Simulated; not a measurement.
# TiSi2: a jump of Ru

How high is the barrier in TiSi2 when Ru trades places with a neighbouring Ti vacancy? Supercell of 24 sites; relaxed ends, then a climbing-image band.

Program: an electronic-structure code. Level of theory: DFT PBE, scalar-relativistic, plane waves, PAW. These are calculated values, not measurements.

### 1 The structure to begin with

The structure is orthorhombic, space group Cmcm (No. 63). The conventional cell has a = 3.548 Å, b = 13.561 Å, c = 3.579 Å, α = 90.00°, β = 90.00°, γ = 90.00°. Ti (site symmetry m2m) has 10 Si at 2.59 to 2.83 Å in its first shell of neighbours. Si (site symmetry m2m) is surrounded by 2 Si at 2.40 Å and 6 Ti at 2.59 to 2.83 Å. Si (site symmetry m2m) is surrounded by 4 Si at 2.52 Å and 4 Ti at 2.67 to 2.68 Å.

As a file:

```
Ti Si
1.0
     1.77380   -6.78034    0.00000
     1.77380    6.78034    0.00000
     0.00000    0.00000    3.57922
Ti Si
2 4
Direct
  0.89682 0.10318 0.75000
  0.10318 0.89682 0.25000
  0.55915 0.44085 0.75000
  0.44085 0.55915 0.25000
  0.24983 0.75017 0.75000
  0.75017 0.24983 0.25000
```

It goes back to an entry of the Materials Project, which need not be the stable form.

It is the result of an earlier relaxation at this level (volume 14.35 Å³/atom; gap on the mesh: none (metal)).

### 2 The defect cell, relaxed

The supercell's rows are 0 0 2; 1 0 1; 2 2 1 in vectors of the relaxed cell. Atom 1 is the Ru that will move.

input.yaml reads:

```yaml
crystal:
  lattice:
    - [0.0, 0.0, 7.1584442797]
    - [1.7738039272, -6.7803428745, 3.5792221399]
    - [7.0952157089, 0.0, 3.5792221399]
  atoms:
    - { symbol: Ru, position: [0.9523857888, 0.7936378965, 0.0515905259] }
    - { symbol: Ti, position: [0.4523857888, 0.7936378965, 0.0515905259] }
    - { symbol: Ti, position: [0.2023857888, 0.7936378965, 0.5515905259] }
    - { symbol: Ti, position: [0.7023857888, 0.7936378965, 0.5515905259] }
    - { symbol: Ti, position: [0.2976142112, 0.2063621035, 0.4484094741] }
    - { symbol: Ti, position: [0.7976142112, 0.2063621035, 0.4484094741] }
    - { symbol: Ti, position: [0.0476142112, 0.2063621035, 0.9484094741] }
    - { symbol: Si, position: [0.2056393567, 0.1182950488, 0.2204262378] }
    - { symbol: Si, position: [0.7056393567, 0.1182950488, 0.2204262378] }
    - { symbol: Si, position: [0.4556393567, 0.1182950488, 0.7204262378] }
    - { symbol: Si, position: [0.9556393567, 0.1182950488, 0.7204262378] }
    - { symbol: Si, position: [0.0443606433, 0.8817049512, 0.2795737622] }
    - { symbol: Si, position: [0.5443606433, 0.8817049512, 0.2795737622] }
    - { symbol: Si, position: [0.2943606433, 0.8817049512, 0.7795737622] }
    - { symbol: Si, position: [0.7943606433, 0.8817049512, 0.7795737622] }
    - { symbol: Si, position: [0.4376288979, 0.4996562724, 0.3750859319] }
    - { symbol: Si, position: [0.9376288979, 0.4996562724, 0.3750859319] }
    - { symbol: Si, position: [0.6876288979, 0.4996562724, 0.8750859319] }
    - { symbol: Si, position: [0.1876288979, 0.4996562724, 0.8750859319] }
    - { symbol: Si, position: [0.8123711021, 0.5003437276, 0.1249140681] }
    - { symbol: Si, position: [0.3123711021, 0.5003437276, 0.1249140681] }
    - { symbol: Si, position: [0.0623711021, 0.5003437276, 0.6249140681] }
    - { symbol: Si, position: [0.5623711021, 0.5003437276, 0.6249140681] }
basis:
  ecutwfc: 420
  xc_grid: 2
kpoints:
  mp_grid: { grid: [4, 4, 4], shift: [0.0, 0.0, 0.0] }
hamiltonian:
  xc: pbe
scf:
  occupations: { method: gaussian, width: 0.1 }
output:
  forces: true
  stress: false
  eigenvalues: true
  write_density: true
  write_potential: true
  elf: true
  volumetric_format: npy
relax:
  adjacent_minimum: "off"
  f_tol: 0.02
  max_steps: 60
```

The run is started by

```console
$ dft run input.yaml --threads 4 --pin off --max-ram 10240MiB --backend cpu --events-out ev --progress --plain --runs-dir out
```

The program printed, cut to the lines that bear on the results:

```text
Warning: RAYON_NUM_THREADS=4 ignored (pool sized by the plan → 4); use --threads N
[...]
Pseudopotentials: kind: paw
Pseudopotential: Ru, paw, valence charge 16, recommended cutoff 420 eV (normal), Ru.paw
Pseudopotential: Ti, paw, valence charge 12, recommended cutoff 420 eV (normal), Ti.paw
Pseudopotential: Si, paw, valence charge 4, recommended cutoff 420 eV (normal), Si.paw
Functional definition: PBE
[...]
Crystal: 23 atoms, lattice volume = 344.378 Å³
Basis set: ecut = 420 eV, 6739 PW (Γ), exchange–correlation on 96×108×108 points (8 copies of the dense FFT grid, shifted against one another)
Bands: 99, of which v1, the nominal top of the filled ones, is band 76 counted from 1 (75 counted from 0)
[...]
relax step   1: F+E_penalty+E_count = -31058.09002614 eV  Δ(F+E_penalty+E_count) = +0.000e0 eV  max|allowed force component| = 7.846e-1 eV/Å  Δτ_max = 0.0000 Å  (6 SCF iters, dr2 threshold 1.00e-5 eV, accepted)
[...]
relax step   4: F+E_penalty+E_count = -31058.60111368 eV  Δ(F+E_penalty+E_count) = -1.534e-2 eV  max|allowed force component| = 9.931e-2 eV/Å  Δτ_max = 0.0417 Å  (6 SCF iters, dr2 threshold 2.21e-6 eV, accepted)
[...]
relax step   5: F+E_penalty+E_count = -31058.60633608 eV  Δ(F+E_penalty+E_count) = -5.222e-3 eV  max|allowed force component| = 3.386e-2 eV/Å  Δτ_max = 0.0363 Å  (6 SCF iters, dr2 threshold 1.39e-6 eV, accepted)
[...]
SCF iter   2: F=—  HF=-31058.607322 eV  |F-HF|=—  |Δ(HF+E_count)|=   3.92e-4  Δρ=4.26e-4  dr2=7.86e-4  ethr=1.76e-6  ⟨swp⟩=1.0  Hψ=4104  notcnv=0  defer=77
```

### 3 More of the same log: Ru on a Ti site beside a Ti vacancy, charge +0, atoms relaxed

Output, continued:

```text
SCF iter   3: F=—  HF=-31058.607178 eV  |F-HF|=—  |Δ(HF+E_count)|=   1.44e-4  Δρ=6.44e-5  dr2=1.45e-5  ethr=5.17e-7  ⟨swp⟩=2.0  Hψ=5513  notcnv=0  defer=77
SCF iter   4: F=—  HF=-31058.607339 eV  |F-HF|=—  |Δ(HF+E_count)|=   1.61e-4  Δρ=1.09e-5  dr2=4.64e-7  ethr=9.52e-9  ⟨swp⟩=2.0  Hψ=5412  notcnv=0  defer=77
iter 5 did not close the SCF: its close was put off for the readings that it lacked (scf_convergence_deferred on its scf_iter line)
SCF iter   5: F=-31058.607339 eV  HF=-31058.607339 eV  |F-HF|=1.61e-8  |Δ(HF+E_count)|=   2.66e-8  Δρ=2.97e-6  dr2=3.44e-8  ethr=3.05e-10  ⟨swp⟩=2.1  Hψ=5257  notcnv=0  defer=77
SCF iter   6: F=-31058.607339 eV  HF=-31058.607339 eV  |F-HF|=4.73e-10  |Δ(HF+E_count)|=   2.81e-9  Δρ=8.88e-7  dr2=4.34e-9  ethr=2.26e-11  ⟨swp⟩=12.7  Hψ=25140  notcnv=0
SCF 6 converged in 6 iterations: F = -31058.607339 eV  dr2 = 4.34e-9
relax step   6: F+E_penalty+E_count = -31058.60733932 eV  Δ(F+E_penalty+E_count) = -1.003e-3 eV  max|allowed force component| = 1.137e-2 eV/Å  Δτ_max = 0.0158 Å  (6 SCF iters, accepted)
SCF converged after 6 iterations
Free energy (F): -31058.607339 eV
Harris-Foulkes:  -31058.607339 eV  (|F-HF|=4.73e-10)
Internal energy: -31058.555095 eV  (E = F + TS)
E sigma→0 (E₀):  -31058.581217 eV
Entropy (-TS):   -0.052244 eV (-2.271 meV/atom)
Fermi energy:    12.089174 eV
--- Per-component energies (eV) ---
  E_band       = -891.887418
  E_kinetic    = 2824.975178
  E_local      = -9053.708850  (includes V_loc(G=0)·N_el)
  E_nonlocal   = 798.872630
  E_hartree    = 3785.415492
  E_xc         = -1677.025669
  E_vxc        = -1744.550850  (∫ρ·V_xc dr)
  E_paw        = -17950.419715  (= ΣΔE_a)
  E_vpaw       = -1288.306824  (= ΣTr[D̂ρ^β])
  E_aug_tail   = 0.000681  (compensation charges beyond the density's cutoff)
  E_ewald      = -9786.664843
  E_smearing   = -0.052244  (= −TS)
  E_closure    = -0.000000  (closes the sum)
  Σ components = -31058.607339   (vs F -31058.607339, Δ=0.00e0)
--- Forces (eV/Å), atoms counted from 1 ---
  atom   1  Ru     0.00442167    -0.00806432     0.01136976
  atom   2  Ti     0.00050106    -0.01066537     0.00048283
  atom   3  Ti     0.00275367     0.00278343    -0.00627278
  atom   4  Ti    -0.00524668    -0.00285090    -0.00605190
  atom   5  Ti     0.00286146    -0.00745785    -0.00700571
  atom   6  Ti    -0.00006992    -0.00514205     0.00209324
  atom   7  Ti    -0.00072307    -0.00476344     0.00456803
  atom   8  Si    -0.00049192     0.00867425    -0.00468905
  atom   9  Si    -0.00589058     0.00683754     0.00287422
  atom  10  Si    -0.00041776    -0.00374931    -0.00153485
  atom  11  Si     0.00292194     0.00768804     0.00336409
  atom  12  Si     0.00826938    -0.00400876     0.00055504
  atom  13  Si    -0.00350757    -0.00094325    -0.00298218
  atom  14  Si    -0.00784743    -0.00478851     0.00409756
  atom  15  Si     0.00236717    -0.00209226     0.00021291
  atom  16  Si    -0.00412738     0.00697598    -0.00562116
  atom  17  Si    -0.00412807     0.00428111    -0.00368860
  atom  18  Si    -0.00513905     0.00967472    -0.00249996
  atom  19  Si     0.00080531    -0.00092877    -0.00155846
  atom  20  Si     0.00038828     0.00196208    -0.00276224
  atom  21  Si     0.00286559     0.00109274     0.00292323
  atom  22  Si     0.00429191     0.00155122     0.00460241
  atom  23  Si     0.00514720     0.00394479     0.00749197
  max |Σ_I F_I| component: 3.16e-5 eV/Å
--- Band table (eV; the first three rows and the last of 36) ---
  k-point 0: bands = ["-60.8584", "-44.7445", "-44.7405", "-44.7281", "-44.6700", "-44.6102", "-44.4888", "-30.9208", "-30.9010", "-30.8753", "-21.1005", "-21.0921", "-21.0806", "-21.0767", "-21.0630", "-21.0465", "-21.0274", "-21.0193", "-21.0084", "-20.9926", "-20.9631", "-20.9608", "-20.9430", "-20.9423", "-20.9018", "-20.8616", "-20.8301", "-20.7797", "-0.7612", "1.5995", "1.6056", "2.3190", "2.6989", "2.7640", "2.8243", "2.8944", "2.9845", "3.6698", "3.7157", "3.7866", "3.8498", "3.9203", "5.8343", "7.2845", "7.4103", "7.6354", "7.7238", "7.7975", "8.0668", "8.3363", "8.3586", "8.5307", "8.6614", "8.7209", "8.7905", "8.9864", "9.0662", "9.2229", "9.3144", "9.4818", "9.5366", "9.7682", "9.8381", "9.8885", "9.9090", "9.9544", "10.1026", "10.1126", "10.2969", "10.3739", "10.6357", "10.6670", "11.0678", "11.4008", "11.5009", "11.9163", "12.2357", "12.3657", "12.5870", "12.9605", "13.0347", "13.2065", "13.4123", "13.5165", "13.5682", "13.6264", "13.7372", "13.7968", "13.8550", "13.9095", "13.9685", "13.9946", "14.0686", "14.1456", "14.2371", "14.3308", "14.3425", "14.4595", "14.5509"]
[... 3 lines left out ...]
--- Relaxed structure (6 steps of the walk, 6 accepted, 0 SCFs on fresh bases) ---
  F+E_penalty+E_count = -31058.60733932 eV   max|allowed force component| = 1.137e-2 eV/Å
  atoms:
    - { symbol: Ru, position: [0.9842475686585119, 0.7640486633349788, 0.05368310335614346] }
    - { symbol: Ti, position: [0.4393063687386244, 0.7934102151140577, 0.051198311742809643] }
    - { symbol: Ti, position: [0.20539613006919288, 0.7911354453631997, 0.5487142117656336] }
    - { symbol: Ti, position: [0.6931924220142149, 0.794797530388105, 0.5601646397788289] }
    - { symbol: Ti, position: [0.29490314782683125, 0.20149323292253124, 0.4514410476098753] }
    - { symbol: Ti, position: [0.7994436042921713, 0.20295126019265203, 0.4475066245900775] }
    - { symbol: Ti, position: [0.04299094333615394, 0.2070841571753823, 0.9509031964486474] }
    - { symbol: Si, position: [0.22109985938565335, 0.11867878021559893, 0.20677538048510152] }
    - { symbol: Si, position: [0.6902322189910209, 0.1385885035858161, 0.20503722390139895] }
    - { symbol: Si, position: [0.45674880507435484, 0.12234832729824129, 0.736523187431093] }
    - { symbol: Si, position: [0.9230157626082587, 0.14520583226293357, 0.7286815388910537] }
    - { symbol: Si, position: [0.032312540575789694, 0.8903054023841798, 0.2793189653511269] }
    - { symbol: Si, position: [0.558193824762834, 0.8804743509203575, 0.26474131029692133] }
    - { symbol: Si, position: [0.280206426886078, 0.9002708650639155, 0.7747493053634397] }
    - { symbol: Si, position: [0.7941047133183367, 0.8816515952342014, 0.7944679454647279] }
    - { symbol: Si, position: [0.4375696490646331, 0.5007694640061584, 0.3748645838808857] }
    - { symbol: Si, position: [0.9402702566173109, 0.4980673757211298, 0.3779004997265758] }
    - { symbol: Si, position: [0.6885080366449171, 0.49674590683786984, 0.8745942416711716] }
    - { symbol: Si, position: [0.2099744144193436, 0.4755694204439599, 0.8778019445389348] }
    - { symbol: Si, position: [0.809933798631652, 0.5073457528212847, 0.12115703329798386] }
    - { symbol: Si, position: [0.325037278636956, 0.4803760470918842, 0.12500245732656648] }
    - { symbol: Si, position: [0.060442130153753326, 0.5050438524273637, 0.6241730356650298] }
    - { symbol: Si, position: [0.5652558880934107, 0.4972759156941995, 0.6221907373159714] }
```

It took 6.4 min on 4 threads of Intel Xeon at 2.50GHz (Skylake/Cascade Lake), shared host; peak memory 1.7 GiB.

Relaxation path:

```tsv
step	energy from step 1 (eV/cell)	largest force component (eV/Å)
1	0.0000	0.7846
2	-0.4305	0.3341
3	-0.4957	0.1254
4	-0.5111	0.0993
5	-0.5163	0.0339
6	-0.5173	0.0114
```

Step 1 is the start.

The largest move, 0.24 Å, is shared by several atoms, Ru1 among them.

The maps below use the cell's axes, with the origin moved to put the defect at the centre.

Density in a lattice plane of the grid's cell (edges 7.16 and 7.87 Å, at 0.501 of the third edge), which holds Ru and Ti.

Ten even steps from ' ' (0.04 e/Å³) to '@' (10.03 e/Å³):
```
                      ....                  
                      ..::..                
                        ..                  
                                            
                                            
                                            
                                            
..                ..::..              ..----
**::              --**##==..          ::##@@
@@++              --##@@@@==..          ++@@
++--..            ..==%%@@**::          ..--
                      ::----..              
                                            
                                            
                                            
                                            
                                            
                                            
                                            
                                            
```
Columns run along the first of these edges and rows up along the second, over one cell in 22 and 20 even steps from the bottom left corner. Atoms in the plane (fractional): Ru at (0.51, 0.49), Ti at (0.97, 0.52).

ELF in the same plane.

Ten even steps from '0' (0.05) to '9' (0.81):
```
0013689841354215886410
0002589972256413798631
1001368885124412689753
2101135665200101478764
3321122333321112455554
3333222222223334332112
0234432112212344310111
5113432125652123201677
5501232137887422301651
0630122227715842310361
7740234324776752341047
3311577653367743466411
1013798787522323678874
7435798547863335786689
9755688524775446785369
9864568866786445798548
9864446899987544689977
7654444568876544567887
4333455322222345544455
1123677520110135664211
```
Columns run along the first of these edges and rows up along the second, over one cell in 22 and 20 even steps from the bottom left corner. Atoms in the plane (fractional): Ru at (0.51, 0.49), Ti at (0.97, 0.52).

Both are smooth fields of the valence electrons: close to the nuclei they are not physical.

The highest ELF values outside the cores: 0.85 beside Si, off the lines to its neighbours, 0.9 Å from Si; 0.82 on the Si–Ti line, 1.0 Å from Si.

### 4 The cell after the jump, relaxed

Ru now sits on the site that was empty.

input.yaml: that of step 2 with these lines changed.

```diff
@@ -6,3 +6,3 @@
   atoms:
-    - { symbol: Ru, position: [0.9523857888, 0.7936378965, 0.0515905259] }
+    - { symbol: Ru, position: [0.5476142112, 1.2063621035, -0.0515905259] }
     - { symbol: Ti, position: [0.4523857888, 0.7936378965, 0.0515905259] }
```

The run is started by

```console
$ dft run input.yaml --threads 4 --pin off --max-ram 10240MiB --backend cpu --events-out ev --progress --plain --runs-dir out
```

The program printed, cut to the lines that bear on the results:

```text
Warning: RAYON_NUM_THREADS=4 ignored (pool sized by the plan → 4); use --threads N
[...]
Pseudopotentials: kind: paw
Pseudopotential: Ru, paw, valence charge 16, recommended cutoff 420 eV (normal), Ru.paw
Pseudopotential: Ti, paw, valence charge 12, recommended cutoff 420 eV (normal), Ti.paw
Pseudopotential: Si, paw, valence charge 4, recommended cutoff 420 eV (normal), Si.paw
Functional definition: PBE
[...]
Crystal: 23 atoms, lattice volume = 344.378 Å³
[...]
relax step   5: F+E_penalty+E_count = -31058.60633611 eV  Δ(F+E_penalty+E_count) = -5.222e-3 eV  max|allowed force component| = 3.386e-2 eV/Å  Δτ_max = 0.0363 Å  (6 SCF iters, dr2 threshold 1.39e-6 eV, accepted)
[...]
SCF iter   4: F=—  HF=-31058.607339 eV  |F-HF|=—  |Δ(HF+E_count)|=   1.59e-4  Δρ=1.09e-5  dr2=4.64e-7  ethr=9.52e-9  ⟨swp⟩=2.0  Hψ=5413  notcnv=0  defer=77
[...]
```

[end of part 1 of 3]
